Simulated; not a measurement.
# Cl⁺ in [Ne] 3s2 3p4: an all-electron calculation

Aim: the levels, the sizes of the orbitals and the parts of the energy of the chlorine ion Cl+.

Program: a radial shooting solver on a logarithmic mesh, Libxc functionals. Level of theory: non-relativistic Kohn-Sham, r2SCAN, spin-polarised, spherical densities, point nucleus; open shells are filled with parallel spins first. These are calculated values, not measurements, unless marked.

## 1. What is computed

| Quantity | Value |
| --- | --- |
| element | chlorine (Z = 17) |
| charge | +1 |
| electrons | 16 |
| configuration | [Ne] 3s2 3p4 |

Outer shells as boxes (Hund's rule):

Cl⁺
```
[Ne] core
3s [↑↓]
3p [↑↓][↑ ][↑ ]
```

## 2. The calculation

The run's settings:

```text
Z 17
configuration [Ne] 3s2 3p4 4s0 3d0
relativity non-relativistic
functional r2scan,r2scan
spin polarised
nucleus point
```

Started as:

```sh
> python run_ks.py task.json out
```

All runs below come from this command, one after another.

What does the calculation give?

The runs gave:

```
                        quantity                     value
                    total energy        -459.63671 hartree
exchange-correlation share of it                    6.05 %
                            −T/E                    0.9989
          highest occupied level       3p down, -18.110 eV
    most extended occupied level  3p down, <r> = 1.73 bohr
 radius at density 0.001 e/bohr³                 3.55 bohr
    maxima of the radial density                         3
         ionisation energy, NIST          23.814 (exp.) eV
```

**Reading.** The radial density shows 3 maxima for 3 occupied principal shells. The ratio −T/E is 0.9989; for a non-relativistic Coulomb system it is 1 up to the kinetic part of correlation. The top level binds by 18.110 eV, 76 % of the NIST ionisation energy of 23.814 eV; the potential of a semilocal functional falls off too fast, so its top eigenvalue is too shallow. Open shells are spherical and high-spin; term and fine-structure splittings are not resolved.

**Sources of the measured values.**

From NIST: ionisation energy of Cl⁺ 23.8136 eV.

Timing: the run behind this took 0.1 s on one thread (processor not recorded).
